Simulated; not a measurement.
# CaHg: a line through an energy map, part 2 of 2

One line of a two-coordinate grid on CaHg (Pm-3m, No. 221; 2 atoms in the cell): length along [111] over the lengths across it is varied, at volume per atom = 25.35 Å³.

DFT LDA, scalar-relativistic, plane waves, PAW.

**8. The run at (25.35 Å³, 1.273)**

input.yaml

```yaml
crystal:
  lattice:
    - [3.7257699791, 0.3106610735, 0.3106610735]
    - [0.3106610735, 3.7257699791, 0.3106610735]
    - [0.3106610735, 0.3106610735, 3.7257699791]
  atoms:
    - { symbol: Ca, position: [0.0, 0.0, 0.0] }
    - { symbol: Hg, position: [0.5, 0.5, 0.5] }
basis:
  ecutwfc: 420
kpoints:
  mp_grid: { grid: [14, 14, 14] }
hamiltonian:
  xc: lda
  pseudopotentials: { kind: paw }
scf:
  occupations: { method: gaussian, width: 0.15 }
output:
  forces: true
  stress: true
  eigenvalues: true
```

The run is started by

```bash
> dft run input.yaml --threads 1 --pin off --max-ram 2048MiB --backend cpu --events-out ev --progress --plain --runs-dir out
```

Output, shortened:

```text
[...]
SCF converged after 7 iterations
Free energy (F): -15296.151057 eV
[...]
E sigma→0 (E₀):  -15296.143432 eV
Entropy (-TS):   -0.015250 eV (-7.625 meV/atom)
Fermi energy:    11.385898 eV
[...]
--- Forces (eV/Å), atoms counted from 1 ---
  atom   1  Ca     0.00000000     0.00000000     0.00000000
  atom   2  Hg     0.00000000     0.00000000     0.00000000
[...]
--- Stress (GPa, compression-positive) ---
        0.876010      -2.193018      -2.193018
       -2.193018       0.876010      -2.193018
       -2.193018      -2.193018       0.876010
  P = ⅓ Tr σ = 0.8760 GPa (8.760 kbar)
--- Band table (eV; the first three rows and the last of 288) ---
  k-point 0: bands = ["-104.3256", "-52.6194", "-52.6194", "-52.5326", "-29.4497", "-10.6855", "-10.6855", "-10.6658", "3.6499", "3.6499", "3.7632", "3.9758", "3.9758", "4.2895", "13.3217", "13.3217", "15.3397", "15.7628", "15.7628"]
[...]
```

Wall time 24 s (1 thread of Arm Neoverse N1, shared host); peak memory 0.46 GiB.

That is 122 meV/atom from the zero.

**9. Point (25.35 Å³, 1.436)**

Edit input.yaml of step 8 so:

```diff
@@ -2,5 +2,5 @@
   lattice:
-    - [3.7257699791, 0.3106610735, 0.3106610735]
-    - [0.3106610735, 3.7257699791, 0.3106610735]
-    - [0.3106610735, 0.3106610735, 3.7257699791]
+    - [3.7573844367, 0.4768765033, 0.4768765033]
+    - [0.4768765033, 3.7573844367, 0.4768765033]
+    - [0.4768765033, 0.4768765033, 3.7573844367]
   atoms:
```

The run is started by

```bash
> dft run input.yaml --threads 1 --pin off --max-ram 2048MiB --backend cpu --events-out ev --progress --plain --runs-dir out
```

Output, shortened:

```text
Warning: RAYON_NUM_THREADS=1 ignored (pool sized by the plan → 1); use --threads N
[...]
[... 4 set-up lines as earlier in the session ...]
[...]
Crystal: 2 atoms, lattice volume = 50.700 Å³
Basis set: ecut = 420 eV, 1005 PW (Γ)
Bands: 19, of which v1, the nominal top of the filled ones, is band 15 counted from 1 (14 counted from 0)
[... 2 set-up lines as earlier in the session ...]
k-points: 288 of 2744
[...]
SCF iter   1: F=—  HF=-15296.008347 eV  |F-HF|=—  |Δ(HF+E_count)|=         —  Δρ=4.80e-3  dr2=6.15e-3  ethr=1.77e-3  ⟨swp⟩=6.4  Hψ=28644  notcnv=0
[...]
SCF iter   7: F=-15296.006983 eV  HF=-15296.006983 eV  |F-HF|=2.58e-9  |Δ(HF+E_count)|=   5.25e-8  Δρ=3.59e-6  dr2=5.90e-9  ethr=3.33e-10  ⟨swp⟩=5.2  Hψ=23296  notcnv=0
[...]
SCF converged after 7 iterations
Free energy (F): -15296.006983 eV
[...]
E sigma→0 (E₀):  -15295.999186 eV
Entropy (-TS):   -0.015593 eV (-7.796 meV/atom)
Fermi energy:    11.428040 eV
[...]
--- Forces (eV/Å), atoms counted from 1 ---
  atom   1  Ca     0.00000000    -0.00000000     0.00000000
  atom   2  Hg     0.00000000    -0.00000000     0.00000000
[...]
--- Stress (GPa, compression-positive) ---
        3.080429      -1.417237      -1.417237
       -1.417237       3.080429      -1.417237
       -1.417237      -1.417237       3.080429
  P = ⅓ Tr σ = 3.0804 GPa (30.804 kbar)
--- Band table (eV; the first three rows and the last of 288) ---
  k-point 0: bands = ["-104.4423", "-52.7399", "-52.7399", "-52.6492", "-29.4094", "-10.6653", "-10.6653", "-10.6318", "3.5758", "3.5758", "3.7569", "3.7569", "3.7583", "4.1117", "13.5951", "13.5951", "15.0897", "15.6939", "15.6939"]
[...]
```

It took 25 s on 1 thread of Arm Neoverse N1, shared host; peak memory 0.46 GiB.

Energy on the map's scale: 194 meV/atom.

**10. Point (25.35 Å³, 1.620)**

Edit input.yaml of step 9 so:

```diff
@@ -2,5 +2,5 @@
   lattice:
-    - [3.7573844367, 0.4768765033, 0.4768765033]
-    - [0.4768765033, 3.7573844367, 0.4768765033]
-    - [0.4768765033, 0.4768765033, 3.7573844367]
+    - [3.8026914347, 0.6514637942, 0.6514637942]
+    - [0.6514637942, 3.8026914347, 0.6514637942]
+    - [0.6514637942, 0.6514637942, 3.8026914347]
   atoms:
```

The run is started by

```bash
> dft run input.yaml --threads 1 --pin off --max-ram 2048MiB --backend cpu --events-out ev --progress --plain --runs-dir out
```

Output, shortened:

```text
Warning: RAYON_NUM_THREADS=1 ignored (pool sized by the plan → 1); use --threads N
[...]
[... 4 set-up lines as earlier in the session ...]
[...]
Crystal: 2 atoms, lattice volume = 50.700 Å³
Basis set: ecut = 420 eV, 999 PW (Γ)
Bands: 19, of which v1, the nominal top of the filled ones, is band 15 counted from 1 (14 counted from 0)
[... 2 set-up lines as earlier in the session ...]
k-points: 288 of 2744
[...]
SCF iter   1: F=—  HF=-15295.940210 eV  |F-HF|=—  |Δ(HF+E_count)|=         —  Δρ=4.98e-3  dr2=6.78e-3  ethr=1.77e-3  ⟨swp⟩=6.3  Hψ=28709  notcnv=0
[...]
SCF iter   7: F=-15295.938437 eV  HF=-15295.938437 eV  |F-HF|=3.27e-9  |Δ(HF+E_count)|=   4.50e-8  Δρ=3.96e-6  dr2=7.31e-9  ethr=3.33e-10  ⟨swp⟩=5.3  Hψ=23665  notcnv=0
[...]
SCF converged after 7 iterations
Free energy (F): -15295.938437 eV
[...]
E sigma→0 (E₀):  -15295.931881 eV
Entropy (-TS):   -0.013113 eV (-6.556 meV/atom)
Fermi energy:    11.440165 eV
[...]
--- Forces (eV/Å), atoms counted from 1 ---
  atom   1  Ca     0.00000000     0.00000000     0.00000000
  atom   2  Hg     0.00000000     0.00000000    -0.00000000
[...]
--- Stress (GPa, compression-positive) ---
        4.636230      -0.467997      -0.467997
       -0.467997       4.636230      -0.467997
       -0.467997      -0.467997       4.636230
  P = ⅓ Tr σ = 4.6362 GPa (46.362 kbar)
--- Band table (eV; the first three rows and the last of 288) ---
  k-point 0: bands = ["-104.5622", "-52.8550", "-52.8550", "-52.7849", "-29.3896", "-10.6621", "-10.6621", "-10.6182", "3.5118", "3.5118", "3.5586", "3.5586", "3.7553", "3.8760", "13.9123", "13.9123", "14.8821", "15.6139", "15.6139"]
[...]
```

Wall time 22 s (1 thread of Arm Neoverse N1, shared host); peak memory 0.46 GiB.

That is 228 meV/atom from the zero.

**11. Grid point (25.35 Å³, 1.828)**

Edit input.yaml of step 10 so:

```diff
@@ -2,5 +2,5 @@
   lattice:
-    - [3.8026914347, 0.6514637942, 0.6514637942]
-    - [0.6514637942, 3.8026914347, 0.6514637942]
-    - [0.6514637942, 0.6514637942, 3.8026914347]
+    - [3.8624052422, 0.8353628099, 0.8353628099]
+    - [0.8353628099, 3.8624052422, 0.8353628099]
+    - [0.8353628099, 0.8353628099, 3.8624052422]
   atoms:
```

The run is started by

```bash
> dft run input.yaml --threads 1 --pin off --max-ram 2048MiB --backend cpu --events-out ev --progress --plain --runs-dir out
```

Output, shortened:

```text
Warning: RAYON_NUM_THREADS=1 ignored (pool sized by the plan → 1); use --threads N
[...]
[... 4 set-up lines as earlier in the session ...]
[...]
Crystal: 2 atoms, lattice volume = 50.700 Å³
Basis set: ecut = 420 eV, 1001 PW (Γ)
Bands: 19, of which v1, the nominal top of the filled ones, is band 15 counted from 1 (14 counted from 0)
[... 2 set-up lines as earlier in the session ...]
k-points: 288 of 2744
[...]
SCF iter   1: F=—  HF=-15295.918415 eV  |F-HF|=—  |Δ(HF+E_count)|=         —  Δρ=5.24e-3  dr2=7.76e-3  ethr=1.77e-3  ⟨swp⟩=6.4  Hψ=28890  notcnv=0
[...]
SCF iter   7: F=-15295.916529 eV  HF=-15295.916529 eV  |F-HF|=4.27e-9  |Δ(HF+E_count)|=   5.91e-8  Δρ=4.02e-6  dr2=8.13e-9  ethr=3.33e-10  ⟨swp⟩=5.3  Hψ=23979  notcnv=0
[...]
SCF converged after 7 iterations
Free energy (F): -15295.916529 eV
[...]
E sigma→0 (E₀):  -15295.910232 eV
Entropy (-TS):   -0.012593 eV (-6.297 meV/atom)
Fermi energy:    11.398384 eV
[...]
--- Forces (eV/Å), atoms counted from 1 ---
  atom   1  Ca    -0.00000000    -0.00000000    -0.00000000
  atom   2  Hg     0.00000000     0.00000000     0.00000000
[...]
--- Stress (GPa, compression-positive) ---
        5.294416      -0.159833      -0.159833
       -0.159833       5.294416      -0.159833
       -0.159833      -0.159833       5.294416
  P = ⅓ Tr σ = 5.2944 GPa (52.944 kbar)
--- Band table (eV; the first three rows and the last of 288) ---
  k-point 0: bands = ["-104.6461", "-52.9266", "-52.9266", "-52.8965", "-29.3707", "-10.6470", "-10.6470", "-10.6196", "3.4196", "3.4196", "3.5033", "3.5033", "3.6495", "3.7592", "14.2217", "14.2217", "14.6513", "15.5622", "15.5622"]
[...]
```

Run time: 22 s. Hardware: 1 thread of Arm Neoverse N1, shared host; peak memory 0.46 GiB.

That is 239 meV/atom from the zero.

**12. Grid point (25.35 Å³, 2.062)**

Edit input.yaml of step 11 so:

```diff
@@ -2,5 +2,5 @@
   lattice:
-    - [3.8624052422, 0.8353628099, 0.8353628099]
-    - [0.8353628099, 3.8624052422, 0.8353628099]
-    - [0.8353628099, 0.8353628099, 3.8624052422]
+    - [3.9373387159, 1.0296223612, 1.0296223612]
+    - [1.0296223612, 3.9373387159, 1.0296223612]
+    - [1.0296223612, 1.0296223612, 3.9373387159]
   atoms:
```

The run is started by

```bash
> dft run input.yaml --threads 1 --pin off --max-ram 2048MiB --backend cpu --events-out ev --progress --plain --runs-dir out
```

Output, shortened:

```text
[...]
SCF converged after 7 iterations
Free energy (F): -15295.912348 eV
[...]
E sigma→0 (E₀):  -15295.905698 eV
Entropy (-TS):   -0.013300 eV (-6.650 meV/atom)
Fermi energy:    11.391051 eV
[...]
--- Forces (eV/Å), atoms counted from 1 ---
  atom   1  Ca    -0.00000000     0.00000000     0.00000000
  atom   2  Hg     0.00000000    -0.00000000     0.00000000
[...]
--- Stress (GPa, compression-positive) ---
        5.410242       0.051395       0.051395
        0.051395       5.410242       0.051395
        0.051395       0.051395       5.410242
  P = ⅓ Tr σ = 5.4102 GPa (54.102 kbar)
--- Band table (eV; the first three rows and the last of 288) ---
  k-point 0: bands = ["-104.6632", "-52.9404", "-52.9306", "-52.9306", "-29.3666", "-10.6434", "-10.6320", "-10.6320", "3.3935", "3.3935", "3.5028", "3.5495", "3.5495", "3.7599", "14.2951", "14.4476", "14.4476", "15.5506", "15.5506"]
[...]
```

Wall time 22 s (1 thread of Arm Neoverse N1, shared host); peak memory 0.47 GiB.

On the map this point reads 241 meV/atom.

**13. The line in numbers**

This closing draws on all 2 parts.

```
length along [111] over the lengths across it, relative to the cubic cell  step  energy (meV/atom)  slope (meV/atom per unit)  pressure (GPa)
                                                                    0.786     3                252                      −2996             2.3
                                                                    0.886     5                 58                      −1078            −0.7
                                                                    1.000     6                4.8                          0            −1.6
                                                                    1.128     7                 42                        493            −0.9
                                                                    1.273     8                122                        545             0.9
                                                                    1.436     9                194                        312             3.1
                                                                    1.620    10                228                         91             4.6
                                                                    1.828    11                239                         28             5.3
                                                                    2.062    12                241                         −8             5.4
```

Energies count from the relaxed crystal. Slopes come from the forces (and the stress, where the cell changes), not from differences of energies.

| run | outcome |
| --- | --- |
| step 4, run with xc pbesol, n_extra_bands 16, ecutwfc left out (against step 3) | converged; the pressure goes from 2.3 to 4.6 GPa |

In words: Along the line the energy is lowest at 1.000, 4.8 meV/atom from the zero. Energies and slopes round the minimum, fitted together, put the minimum at 1.0000, with a curvature of about 6200 meV/atom per (unit)². The highest point computed, at 0.786, lies 247 meV/atom above the lowest. This is one cut through a surface in two coordinates; the map's lowest point lies off it. The runs treat Hg without spin-orbit coupling.
